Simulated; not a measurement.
# CuI: response to strain, part 2 of 2

CuI is deformed so: zz strain of -1 %. What stress and forces result, by LAPW, PAW and all-electron datasets made for the crystal?

DFT PBE; a database cell (COD). «Crystal datasets» are all-electron PAW datasets made for this crystal. The steps go on from the part before.

## Step 5: Datasets made for this crystal

Contents of input.yaml:

```yaml
crystal:
  lattice:
    - [4.3100002207, 0.0, 0.0]
    - [-2.1550001104, 3.7325696814, 0.0]
    - [0.0, 0.0, 7.0191]
  atoms:
    - { symbol: Cu, position: [0.3333333333, 0.6666666667, 0.0] }
    - { symbol: Cu, position: [0.6666666667, 0.3333333333, 0.5] }
    - { symbol: I, position: [0.3333333333, 0.6666666667, 0.385] }
    - { symbol: I, position: [0.6666666667, 0.3333333333, 0.885] }
kpoints:
  mp_grid: { grid: [11, 11, 6] }
scf:
  occupations: { method: fermi_dirac, width: 0.03 }
hamiltonian:
  xc: pbe
  pseudopotentials: { kind: all_electron, datasets: crystal }
output:
  forces: true
  stress: true
  eigenvalues: true
  efg: { contact_densities: true }
```

Command:

```sh
$ dft run input.yaml --threads 1 --pin off --max-ram 4096MiB --backend cpu --events-out ev --progress --plain --runs-dir out
```

Log:

```text
hamiltonian.pseudopotentials.datasets: crystal makes datasets for this crystal and solves the spheres of its atoms anew in each pass: cutoff 220.0 eV, the density's 1100.0 eV; for an error of 0.50 meV an atom under PBE, 2.0 meV for the cell; an energy difference from a run of another recipe may be off by several times the error for the cell, under r2SCAN by more, where some 0.1 meV an atom stays at smaller errors; Cu in spheres of 1.376 Å, 11 of its electrons in bands, 8 on its site; I in spheres of 1.238 Å, 7 of its electrons in bands, 10 on its site; only band paths and densities of states list, in semicore columns, the levels of the semicore shells that are solved separately: 3s of Cu, 3p of Cu, 4d of I
I: output.efg is read without spin–orbit coupling, which moves field gradients at and beside such atoms by some per cent and up to a factor of two; PAW files take it under magnetization.noncollinear and magnetization.spin_orbit
Engine: dft
Pseudopotentials: kind: all_electron
Pseudopotential: Cu, paw, valence charge 19, recommended cutoff 220 eV (normal), Koelling and Harmon's equation, gaussian nucleus
Pseudopotential: I, paw, valence charge 17, recommended cutoff 220 eV (normal), Koelling and Harmon's equation, gaussian nucleus
Functional definition: PBE
  parameter kappa = 0.804
  parameter beta = 0.06672455060314922
  exchange = pbe_x(kappa = kappa, mu = beta*pi^2/3)
  correlation = pbe_c(beta = beta)
Crystal: 4 atoms, lattice volume = 112.919 Å³
Basis set: ecut = 220 eV, 833 PW (Γ), exchange–correlation on 48×48×80 points (8 copies of the dense FFT grid, shifted against one another)
Bands: 22, of which v1, the nominal top of the filled ones, is band 18 counted from 1 (17 counted from 0)
Symmetry: 12 space group operations
Space group: P63mc (ITA 186), of the structure as read, at distance tolerance 4.8e-5 Å
k-points: 64 of 726 (time reversal used)
Non-local potential: Cu, projectors of the file, l = 0: 1, l = 1: 1, l = 2: 2
Non-local potential: I, projectors of the file, l = 0: 1, l = 1: 1
PAW form: soft (Blöchl's): semilocal exchange-correlation on the pseudo side does not see the compensation charge
PAW one-centre angular grid: Cu, 590 points (default); XC on its mesh's 1925 points in the sphere
PAW one-centre angular grid: I, 110 points (default); XC on its mesh's 1823 points in the sphere
Initial density: superposition of atomic densities (neutral atoms: chi_scale 0, normalization atom)
Initial wavefunctions: pseudopotential atomic-orbital guess
Functional: x = pbe(κ = 0.804, μ = 0.2195149727645171), c = pbe(β = 0.06672455060314922)
iter 1 solved again at ethr=7.68e-3 eV; its pass at ethr=1.00e-1 eV (dr2=2.76e0 eV) is discarded
SCF iter   1: F=—  HF=-477353.173188 eV  |F-HF|=—  |Δ(HF+E_count)|=         —  Δρ=3.68e-2  dr2=1.54e0  ethr=7.68e-3  ⟨swp⟩=4.6  Hψ=8525  notcnv=0
preconditioner: auto → Resta (q_TF=auto, 2.255 Å⁻¹)  ε∞=9.8  [insulator: Δε(μ)=0.477 eV  Ē_g=7.070 eV  σ=0.030 eV  W_gap=1.00  n_scr=22 (ndim 8)  ℏωp=21.0 eV  f_vac=0.024  D(μ)=0.00/eV (n_scr^D=0)  ε∞_Penn≈9.8]
SCF iter   2: F=—  HF=-477353.244601 eV  |F-HF|=—  |Δ(HF+E_count)|=   7.14e-2  Δρ=1.33e-2  dr2=2.14e-1  ethr=4.28e-3  ⟨swp⟩=3.9  Hψ=4161  notcnv=0  defer=2
SCF iter   3: F=—  HF=-477352.931234 eV  |F-HF|=—  |Δ(HF+E_count)|=   3.13e-1  Δρ=1.38e-2  dr2=2.00e-1  ethr=5.93e-4  ⟨swp⟩=4.2  Hψ=4612  notcnv=0  defer=5
iter 4 solved again at ethr=5.19e-5 eV; its pass at ethr=5.55e-4 eV (dr2=1.87e-2 eV) is discarded
SCF iter   4: F=—  HF=-477352.892523 eV  |F-HF|=—  |Δ(HF+E_count)|=   3.87e-2  Δρ=4.00e-3  dr2=1.71e-2  ethr=5.19e-5  ⟨swp⟩=3.1  Hψ=6200  notcnv=0  defer=10
SCF iter   5: F=—  HF=-477352.893389 eV  |F-HF|=—  |Δ(HF+E_count)|=   8.66e-4  Δρ=9.74e-4  dr2=1.45e-3  ethr=4.76e-5  ⟨swp⟩=3.1  Hψ=3413  notcnv=0  defer=5
SCF iter   6: F=—  HF=-477352.898826 eV  |F-HF|=—  |Δ(HF+E_count)|=   5.44e-3  Δρ=5.41e-4  dr2=4.80e-4  ethr=4.02e-6  ⟨swp⟩=3.1  Hψ=3353  notcnv=0  defer=4
SCF iter   7: F=—  HF=-477352.898899 eV  |F-HF|=—  |Δ(HF+E_count)|=   7.29e-5  Δρ=3.63e-4  dr2=1.64e-4  ethr=1.33e-6  ⟨swp⟩=3.8  Hψ=3567  notcnv=0  defer=4
SCF iter   8: F=—  HF=-477352.898886 eV  |F-HF|=—  |Δ(HF+E_count)|=   1.23e-5  Δρ=1.08e-4  dr2=2.92e-5  ethr=4.56e-7  ⟨swp⟩=3.9  Hψ=3705  notcnv=0  defer=3
SCF iter   9: F=—  HF=-477352.898911 eV  |F-HF|=—  |Δ(HF+E_count)|=   2.50e-5  Δρ=5.57e-5  dr2=3.85e-6  ethr=8.10e-8  ⟨swp⟩=3.8  Hψ=3661  notcnv=0  defer=3
SCF iter  10: F=—  HF=-477352.898914 eV  |F-HF|=—  |Δ(HF+E_count)|=   2.77e-6  Δρ=1.82e-5  dr2=5.21e-7  ethr=1.07e-8  ⟨swp⟩=3.0  Hψ=3155  notcnv=0  defer=1
SCF iter  11: F=—  HF=-477352.898915 eV  |F-HF|=—  |Δ(HF+E_count)|=   5.32e-7  Δρ=5.39e-6  dr2=3.69e-8  ethr=1.45e-9  ⟨swp⟩=3.0  Hψ=3569  notcnv=0  defer=1
SCF iter  12: F=—  HF=-477352.898938 eV  |F-HF|=—  |Δ(HF+E_count)|=   2.34e-5  Δρ=1.20e-5  dr2=4.51e-8  ethr=1.03e-10  ⟨swp⟩=4.0  Hψ=4501  notcnv=0  defer=1
SCF iter  13: F=—  HF=-477352.898938 eV  |F-HF|=—  |Δ(HF+E_count)|=   2.63e-7  Δρ=1.88e-5  dr2=4.34e-7  ethr=1.03e-10  ⟨swp⟩=4.1  Hψ=4587  notcnv=0  defer=1
SCF iter  14: F=-477352.898938 eV  HF=-477352.898938 eV  |F-HF|=3.78e-9  |Δ(HF+E_count)|=   1.09e-7  Δρ=3.48e-6  dr2=1.28e-8  ethr=1.03e-10  ⟨swp⟩=4.0  Hψ=4306  notcnv=0  defer=1
SCF 1 converged in 14 iterations: F = -477352.898923 eV  dr2 = 1.28e-8
  Residual-converged pass: ⟨swp⟩=2.9  Hψ=3194  notcnv=0  max |occ|·‖R‖ = 6.6e-6 eV (tolerance 6.7e-6 eV)  dr2=1.26e-8  dr2_onsite=4.61e-8  max |Δocc| = 1.2e-13
SCF converged after 14 iterations
Free energy (F): -477352.898923 eV
Harris-Foulkes:  -477352.898923 eV  (|F-HF|=3.78e-9)
Internal energy: -477352.898923 eV  (E = F + TS)
E sigma→0 (E₀):  -477352.898923 eV
Past the cutoff: the bands carry plane waves up to 1.75 times it, of which those up to 1.5 times it add -0.000546 eV an atom, each by itself; the spheres take 0.000493 eV an atom off the energy for waves past 1.75 times it
By the cutoff:   a pressure is off by up to 0.008 GPa (1.2 times the spheres' own share and the shells' term, over an atom's volume, and 0.004 GPa: a bound that held against runs at twice the plane waves)
Past the cutoffs: a stress includes 0.0034 GPa for waves and charges beyond them, in addition to the slope of what the spheres take
In the spheres:  the bands' charges fall short by 2.0e-6 e at most (sound up to 1e-3), those of shells solved beside the bands by 3.2e-7 e (sound up to 5e-4)
Fermi energy:    9.687380 eV
--- Per-component energies (eV) ---
  The terms above E_closure are by the made datasets' own strengths, without shells solved beside the bands.
--- Forces (eV/Å), atoms counted from 1 ---
  atom   1  Cu     0.00000000     0.00000000     0.13639760
  atom   2  Cu    -0.00000000    -0.00000000     0.13639760
  atom   3  I     -0.00000000    -0.00000000    -0.13639359
  atom   4  I      0.00000000     0.00000000    -0.13639359
  max |Σ_I F_I| component: 8.02e-6 eV/Å
--- Stress (GPa, compression-positive) ---
        0.041840       0.000000       0.000000
        0.000000       0.041840      -0.000000
        0.000000      -0.000000      -0.338251
  P = ⅓ Tr σ = -0.0849 GPa (-0.849 kbar)
  It holds what live shells' own plane waves past their cutoff add
--- PAW observables at the nuclei: V_zz in 10²¹ V/m², potentials from the cell's mean, atoms counted from 1 ---
  atom   1  Cu V_zz =    +0.570839   η = 0.0000   by run symmetry: allowed
            electrostatic potential = -3755.165771 V   contact ρ = 147615.489949 e/Å³
  atom   2  Cu V_zz =    +0.570839   η = 0.0000   by run symmetry: allowed
            electrostatic potential = -3755.165771 V   contact ρ = 147615.489949 e/Å³
  atom   3  I  V_zz =    -3.081564   η = 0.0000   by run symmetry: allowed
            electrostatic potential = -8887.549623 V   contact ρ = 1603730.711931 e/Å³
  atom   4  I  V_zz =    -3.081564   η = 0.0000   by run symmetry: allowed
            electrostatic potential = -8887.549623 V   contact ρ = 1603730.711931 e/Å³
--- Band table (eV; the first three rows and the last of 64) ---
  k-point 0: bands = ["-4.8769", "-4.3448", "3.6611", "5.4048", "5.4048", "5.4597", "5.4597", "5.6363", "7.2368", "7.2368", "7.3476", "7.3476", "7.4028", "8.4760", "8.4760", "8.9593", "9.0999", "9.0999", "10.2339", "10.9468"]
  k-point 1: bands = ["-4.8450", "-4.3848", "3.7797", "5.4073", "5.4073", "5.4548", "5.4548", "5.4855", "7.2466", "7.2466", "7.3431", "7.3431", "7.4604", "8.5121", "8.5121", "8.6585", "9.0522", "9.0522", "10.6463", "10.9990"]
  k-point 2: bands = ["-4.7554", "-4.4905", "4.1104", "5.0892", "5.4149", "5.4149", "5.4423", "5.4423", "7.2719", "7.2719", "7.3282", "7.3282", "7.6257", "8.2274", "8.6148", "8.6148", "8.9264", "8.9264", "11.1447", "11.2011"]
  k-point 63: bands = ["-4.2057", "-4.2057", "3.7608", "3.7608", "4.7505", "4.7505", "5.6284", "5.6284", "7.1831", "7.1831", "7.3518", "7.3518", "7.4695", "7.4695", "7.6085", "7.6085", "8.0718", "8.0718", "12.3471", "12.3471"]
```

It took 38 s on 1 thread of Intel Xeon Platinum 8488C (Sapphire Rapids), shared host; peak memory 0.97 GiB.

In short: pressure -0.08 GPa; gap on the k mesh 1.13 eV; largest force 0.136 eV/Å; Vzz Cu1 0.57 (η = 0.00), I3 -3.08 (η = 0.00) (10²¹ V/m²).

## Step 6: Side by side

Stress (GPa, compression positive):

| method | xx | yy | zz | yz | xz | xy |
| --- | --- | --- | --- | --- | --- | --- |
| LAPW | 0.04 | 0.04 | -0.33 | 0.00 | 0.00 | 0.00 |
| PAW | 0.03 | 0.03 | -0.34 | 0.00 | 0.00 | 0.00 |
| crystal datasets | 0.04 | 0.04 | -0.34 | 0.00 | 0.00 | 0.00 |

Forces (eV/Å):

| atom | LAPW x | LAPW y | LAPW z | PAW x | PAW y | PAW z | crystal datasets x | crystal datasets y | crystal datasets z |
| --- | --- | --- | --- | --- | --- | --- | --- | --- | --- |
| Cu1 | 0.000 | 0.000 | 0.136 | 0.000 | 0.000 | 0.136 | 0.000 | 0.000 | 0.136 |
| Cu2 | 0.000 | 0.000 | 0.136 | 0.000 | 0.000 | 0.136 | 0.000 | 0.000 | 0.136 |
| I3 | 0.000 | 0.000 | -0.136 | 0.000 | 0.000 | -0.136 | 0.000 | 0.000 | -0.136 |
| I4 | 0.000 | 0.000 | -0.136 | 0.000 | 0.000 | -0.136 | 0.000 | 0.000 | -0.136 |

| method | pressure (GPa) | gap on the k mesh (eV) | largest force (eV/Å) | Vzz Cu1 (10²¹ V/m²) | Vzz I3 (10²¹ V/m²) | SCF cycles, all passes |
| --- | --- | --- | --- | --- | --- | --- |
| LAPW | -0.08 | 1.13 | 0.136 | – | – | 11 |
| PAW | -0.09 | 1.13 | 0.136 | 0.58 | -3.09 | 8 |
| crystal datasets | -0.08 | 1.13 | 0.136 | 0.57 | -3.08 | 14 |

## Step 7: Summary of results

The summary covers parts 1 to 2.

| quantity | value |
| --- | --- |
| pressure | LAPW -0.08, PAW -0.09, crystal datasets -0.08 GPa |
| largest shear or deviatoric stress (LAPW) | 0.25 GPa |

What this shows: The largest part of the stress beyond the pressure is 0.25 GPa in size, in the zz component; the atoms are carried along and not relaxed. No run of the undeformed cell stands beside it, so the pressure holds what the given cell had before the change. PAW: stress within 0.01 GPa of LAPW, forces within 1 meV/Å. Crystal datasets: stress within 0.01 GPa of LAPW, forces within 1 meV/Å. Spin-orbit coupling is left out, though the cell holds I; in elements this heavy it can shift bands and gaps by tenths of an eV.

The gaps are Kohn-Sham values of a semilocal functional, not quasiparticle or optical gaps. Such gaps usually fall short of the measured ones; spin-orbit coupling, left out here, narrows gaps with I, so the two errors partly cancel.
